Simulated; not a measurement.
# ZrOs3: energies, forces and stress near the listed structure, part 2 of 2

How do energy, forces, pressure and gap of ZrOs3 change under further strains and shifts, swapped elements, distortions that keep the symmetry? Each case is one self-consistent run.

DFT PBEsol, scalar-relativistic, plane waves, PAW. Earlier steps stand in the parts before.

## Step 5: Substitution of an element, cell strained: Os → Re

Input file input.yaml:

```yaml
crystal:
  lattice:
    - [3.9741319488, 0.0, 0.0]
    - [0.0, 3.9741319488, 0.0]
    - [0.0, 0.0, 3.9741319488]
  atoms:
    - { symbol: Zr, position: [0.0, 0.0, 0.0] }
    - { symbol: Re, position: [0.5, 0.5, 0.0] }
    - { symbol: Re, position: [0.5, 0.0, 0.5] }
    - { symbol: Re, position: [0.0, 0.5, 0.5] }
basis:
  ecutwfc: 420
kpoints:
  mp_grid: { grid: [10, 10, 10] }
hamiltonian:
  xc: pbesol
scf:
  occupations: { method: gaussian, width: 0.1 }
output:
  forces: true
  stress: true
  eigenvalues: true
  populations: true
```

Launch:

```sh
dft run input.yaml --threads 1 --pin off --max-ram 1331MiB --backend cpu --events-out ev --progress --plain --runs-dir out
```

Output, cut to the lines that bear on the results:

```text
Warning: RAYON_NUM_THREADS=1 ignored (pool sized by the plan → 1); use --threads N
[...]
Pseudopotentials: kind: paw
Pseudopotential: Zr, paw, valence charge 12, recommended cutoff 420 eV (normal), Zr.paw
Pseudopotential: Re, paw, valence charge 15, recommended cutoff 420 eV (normal), Re.paw
Functional definition: PBEsol
[...]
Crystal: 4 atoms, lattice volume = 62.766 Å³
Basis set: ecut = 420 eV, 1237 PW (Γ), exchange–correlation on 54×54×54 points (8 copies of the dense FFT grid, shifted against one another)
Bands: 35, of which v1, the nominal top of the filled ones, is band 29 counted from 1 (28 counted from 0)
Symmetry: 48 space group operations
Space group: Pm-3m (ITA 221), of the structure as read, at distance tolerance 4.0e-5 Å
k-points: 56 of 1000
[...]
SCF iter   1: F=—  HF=-36339.331685 eV  |F-HF|=—  |Δ(HF+E_count)|=         —  Δρ=4.50e-3  dr2=8.53e-3  ethr=1.77e-3  ⟨swp⟩=4.9  Hψ=6672  notcnv=0
[...]
SCF converged after 6 iterations
Free energy (F): -36339.331064 eV
[...]
E sigma→0 (E₀):  -36339.319027 eV
Entropy (-TS):   -0.024075 eV (-6.019 meV/atom)
Fermi energy:    21.812937 eV
[...]
--- Forces (eV/Å), atoms counted from 1 ---
  atom   1  Zr     0.00000000    -0.00000000     0.00000000
  atom   2  Re     0.00000000    -0.00000000    -0.00000000
  atom   3  Re     0.00000000    -0.00000000     0.00000000
  atom   4  Re     0.00000000     0.00000000     0.00000000
[...]
--- Stress (GPa, compression-positive) ---
        5.381694       0.000000       0.000000
        0.000000       5.381694       0.000000
        0.000000      -0.000000       5.381694
  P = ⅓ Tr σ = 5.3817 GPa (53.817 kbar)
--- Band table (eV; the first three rows and the last of 56) ---
[...]
--- Löwdin populations: 4 sites ---
  site symbol       q [e]
     0     Zr     12.0783
     1     Re     14.8220
     2     Re     14.8220
     3     Re     14.8220
  spilling = 0.007997 (of n_electrons = 57.000000)
```

It took 13 s on 1 thread of an x86-64 CPU, shared host; peak memory 0.41 GiB.

Per atom:

| atom | Löwdin electrons |
| --- | --- |
| Zr1 | 12.08 |
| Re2 | 14.82 |
| Re3 | 14.82 |
| Re4 | 14.82 |

The Löwdin counts miss 0.46 of the 57 electrons, which the atomic orbitals do not span, so they are no charges.

## Step 6: Changing settings: mixing.algorithm msr1, mixing.beta 0.1, mixing.ndim 4

input.yaml: that of step 5 with these lines changed.

```diff
@@ -18,6 +18,6 @@
   occupations: { method: gaussian, width: 0.1 }
+  mixing: { algorithm: msr1, beta: 0.1, ndim: 4 }
 output:
   forces: true
+  eigenvalues: true
   stress: true
-  eigenvalues: true
-  populations: true
```

Launch:

```sh
dft run input.yaml --threads 1 --pin off --max-ram 1331MiB --backend cpu --events-out ev --progress --plain --runs-dir out
```

Output, cut to the lines that bear on the results:

```text
Warning: RAYON_NUM_THREADS=1 ignored (pool sized by the plan → 1); use --threads N
[...]
[... 4 set-up lines as earlier in the session ...]
[...]
Crystal: 4 atoms, lattice volume = 62.766 Å³
Basis set: ecut = 420 eV, 1237 PW (Γ), exchange–correlation on 54×54×54 points (8 copies of the dense FFT grid, shifted against one another)
Bands: 35, of which v1, the nominal top of the filled ones, is band 29 counted from 1 (28 counted from 0)
[... 2 set-up lines as earlier in the session ...]
k-points: 56 of 1000
[...]
SCF iter   1: F=—  HF=-36339.331685 eV  |F-HF|=—  |Δ(HF+E_count)|=         —  Δρ=4.50e-3  dr2=8.53e-3  ethr=1.77e-3  ⟨swp⟩=4.9  Hψ=6672  notcnv=0
[...]
SCF iter   6: F=-36339.331064 eV  HF=-36339.331064 eV  |F-HF|=1.67e-8  |Δ(HF+E_count)|=   4.10e-7  Δρ=9.63e-6  dr2=5.07e-8  ethr=1.75e-10  ⟨swp⟩=4.7  Hψ=8299  notcnv=0
[...]
SCF converged after 6 iterations
Free energy (F): -36339.331064 eV
[...]
E sigma→0 (E₀):  -36339.319027 eV
Entropy (-TS):   -0.024075 eV (-6.019 meV/atom)
Fermi energy:    21.812937 eV
[...]
--- Forces (eV/Å), atoms counted from 1 ---
  atom   1  Zr     0.00000000    -0.00000000    -0.00000000
  atom   2  Re     0.00000000     0.00000000     0.00000000
  atom   3  Re    -0.00000000    -0.00000000    -0.00000000
  atom   4  Re     0.00000000    -0.00000000     0.00000000
[...]
--- Stress (GPa, compression-positive) ---
        5.381718      -0.000000      -0.000000
       -0.000000       5.381718       0.000000
        0.000000      -0.000000       5.381718
  P = ⅓ Tr σ = 5.3817 GPa (53.817 kbar)
--- Band table (eV; the first three rows and the last of 56) ---
[...]
```

Run time: 11 s. Hardware: 1 thread of an x86-64 CPU, shared host; peak memory 0.41 GiB.

| run | ending | energy change | pressure (GPa) | gap (eV) | force (eV/Å) | cycles | time |
| --- | --- | --- | --- | --- | --- | --- | --- |
| step 5 | converged | 0 | 5.4 | 0.00 | 0.00 | 6 | 13 s |
| variant | converged | 0.0 meV/atom | 5.4 | 0.00 | 0.00 | 6 | 11 s |

Energy and cycle count are those of the reference, so the change (mixing) left the result and the number of cycles as they were.

## Step 7: A distortion that keeps the symmetry

The change: strain xx, yy, zz, yz, xz, xy = +2.9, +2.9, +2.9, +0.0, +0.0, +0.0 %.

Input file input.yaml:

```yaml
crystal:
  lattice:
    - [4.111888535, 0.0, 0.0]
    - [0.0, 4.111888535, 0.0]
    - [0.0, 0.0, 4.111888535]
  atoms:
    - { symbol: Zr, position: [0.0, 0.0, 0.0] }
    - { symbol: Os, position: [0.5, 0.5, 0.0] }
    - { symbol: Os, position: [0.5, 0.0, 0.5] }
    - { symbol: Os, position: [0.0, 0.5, 0.5] }
basis:
  ecutwfc: 420
kpoints:
  mp_grid: { grid: [10, 10, 10] }
hamiltonian:
  xc: pbesol
scf:
  occupations: { method: gaussian, width: 0.1 }
output:
  forces: true
  stress: true
  eigenvalues: true
  populations: true
```

Launch:

```sh
dft run input.yaml --threads 1 --pin off --max-ram 1331MiB --backend cpu --events-out ev --progress --plain --runs-dir out
```

Output, cut to the lines that bear on the results:

```text
Warning: RAYON_NUM_THREADS=1 ignored (pool sized by the plan → 1); use --threads N
[...]
[... 4 set-up lines as earlier in the session ...]
[...]
Crystal: 4 atoms, lattice volume = 69.522 Å³
Basis set: ecut = 420 eV, 1357 PW (Γ), exchange–correlation on 60×60×60 points (8 copies of the dense FFT grid, shifted against one another)
Bands: 36, of which v1, the nominal top of the filled ones, is band 30 counted from 1 (29 counted from 0)
[... 2 set-up lines as earlier in the session ...]
k-points: 56 of 1000
[...]
SCF iter   1: F=—  HF=-37881.032841 eV  |F-HF|=—  |Δ(HF+E_count)|=         —  Δρ=6.20e-3  dr2=1.76e-2  ethr=1.77e-3  ⟨swp⟩=4.1  Hψ=6262  notcnv=0
[...]
SCF converged after 6 iterations
Free energy (F): -37881.030746 eV
[...]
E sigma→0 (E₀):  -37881.015469 eV
Entropy (-TS):   -0.030555 eV (-7.639 meV/atom)
Fermi energy:    19.230782 eV
[...]
--- Forces (eV/Å), atoms counted from 1 ---
  atom   1  Zr    -0.00000000     0.00000000    -0.00000000
  atom   2  Os     0.00000000    -0.00000000     0.00000000
  atom   3  Os     0.00000000    -0.00000000     0.00000000
  atom   4  Os     0.00000000    -0.00000000     0.00000000
[...]
--- Stress (GPa, compression-positive) ---
      -28.278300       0.000000       0.000000
        0.000000     -28.278300       0.000000
        0.000000       0.000000     -28.278300
  P = ⅓ Tr σ = -28.2783 GPa (-282.783 kbar)
--- Band table (eV; the first three rows and the last of 56) ---
[...]
--- Löwdin populations: 4 sites ---
  site symbol       q [e]
     0     Zr     11.9265
     1     Os     15.8351
     2     Os     15.8351
     3     Os     15.8351
  spilling = 0.009469 (of n_electrons = 60.000000)
```

Run time: 16 s. Hardware: 1 thread of an x86-64 CPU, shared host; peak memory 0.42 GiB.

By site:

| atom | Löwdin electrons |
| --- | --- |
| Zr1 | 11.93 |
| Os2 | 15.84 |
| Os3 | 15.84 |
| Os4 | 15.84 |

The Löwdin counts miss 0.57 of the 60 electrons, which the atomic orbitals do not span, so they are no charges.

## Step 8: The same system, input altered

input.yaml: that of step 7 with these lines changed.

```diff
@@ -2,5 +2,5 @@
   lattice:
-    - [4.111888535, 0.0, 0.0]
-    - [0.0, 4.111888535, 0.0]
-    - [0.0, 0.0, 4.111888535]
+    - [3.28951083, 0.0, 0.0]
+    - [0.0, 3.28951083, 0.0]
+    - [0.0, 0.0, 3.28951083]
   atoms:
@@ -18,6 +18,6 @@
   occupations: { method: gaussian, width: 0.1 }
+  max_iter: 100
 output:
   forces: true
+  eigenvalues: true
   stress: true
-  eigenvalues: true
-  populations: true
```

Launch:

```sh
dft run input.yaml --threads 1 --pin off --max-ram 1331MiB --backend cpu --events-out ev --progress --plain --runs-dir out
```

Output, cut to the lines that bear on the results:

```text
Warning: RAYON_NUM_THREADS=1 ignored (pool sized by the plan → 1); use --threads N
[...]
[... 4 set-up lines as earlier in the session ...]
[...]
Crystal: 4 atoms, lattice volume = 35.595 Å³
Basis set: ecut = 420 eV, 739 PW (Γ), exchange–correlation on 48×48×48 points (8 copies of the dense FFT grid, shifted against one another)
Bands: 36, of which v1, the nominal top of the filled ones, is band 30 counted from 1 (29 counted from 0)
[... 1 set-up line as earlier in the session ...]
Space group: Pm-3m (ITA 221), of the structure as read, at distance tolerance 3.3e-5 Å
k-points: 56 of 1000
[...]
SCF iter   1: F=—  HF=-37855.652612 eV  |F-HF|=—  |Δ(HF+E_count)|=         —  Δρ=4.13e-2  dr2=3.64e-1  ethr=1.77e-3  ⟨swp⟩=6.0  Hψ=8468  notcnv=0
[...]
SCF iter   6: F=-37855.518374 eV  HF=-37855.518374 eV  |F-HF|=8.04e-9  |Δ(HF+E_count)|=   2.21e-7  Δρ=1.11e-5  dr2=2.10e-8  ethr=1.67e-10  ⟨swp⟩=8.9  Hψ=9417  notcnv=0
[...]
SCF converged after 6 iterations
Free energy (F): -37855.518374 eV
[...]
E sigma→0 (E₀):  -37855.513725 eV
Entropy (-TS):   -0.009298 eV (-2.324 meV/atom)
Fermi energy:    41.308811 eV
[...]
--- Forces (eV/Å), atoms counted from 1 ---
  atom   1  Zr    -0.00000000    -0.00000000     0.00000000
  atom   2  Os     0.00000000    -0.00000000    -0.00000000
  atom   3  Os     0.00000000    -0.00000000     0.00000000
  atom   4  Os     0.00000000    -0.00000000     0.00000000
[...]
--- Stress (GPa, compression-positive) ---
      527.023759       0.000000       0.000000
        0.000000     527.023759       0.000000
        0.000000       0.000000     527.023759
  P = ⅓ Tr σ = 527.0238 GPa (5270.238 kbar)
--- Band table (eV; the first three rows and the last of 56) ---
[...]
```

Run time: 7.9 s. Hardware: 1 thread of an x86-64 CPU, shared host; peak memory 0.37 GiB.

## Step 9: Checking the result

The program finished normally. It gives a pressure of 527 GPa, far from the sound run.

The structure was scaled down until the atoms press into each other. The shortest distance in the input is 2.33 Å, between atoms 1 (Zr) and 2 (Os).

The cure: use the intended lattice or bond lengths.

| run | ending | energy change | pressure (GPa) | gap (eV) | force (eV/Å) | cycles | time |
| --- | --- | --- | --- | --- | --- | --- | --- |
| step 7 | converged | 0 | -28.3 | 0.00 | 0.00 | 6 | 16 s |
| altered | converged | +6.38 eV/atom | 527.0 | 0.00 | 0.00 | 6 | 7.9 s |

Changing the structure moves the energy by +6.38 eV/atom, and the pressure goes from -28.3 to 527.0 GPa. Cost: 7.9 s against 16 s.

## Step 10: Summary of results

This closing draws on all 2 parts.

| step | case | energy (meV/atom) | pressure (GPa) | largest force (eV/Å) | gap on the mesh (eV) |
| --- | --- | --- | --- | --- | --- |
| 2 | a change within the space group | +0.0 | -21.8 | 0.00 | 0.00 |
| 3 | a change within a subgroup | -17.8 | 4.4 | 0.75 | 0.00 |
| 5 | substitution of an element, cell strained: Os → Re | n/a | 5.4 | 0.00 | 0.00 |
| 7 | a distortion that keeps the symmetry | +97.3 | -28.3 | 0.00 | 0.00 |

Energies are counted from step 2, with the smearing taken to zero. Other atoms or functionals have another zero of energy (n/a). A gap of 0.00 means none on the mesh at this level.

In words: Among the distorted cells of the listed formula and level the largest force, 0.75 eV/Å, acts on Zr1 in step 3. The distorted cells of the listed formula and level show no gap on the mesh. Spin-orbit coupling is left out for Os, Re.
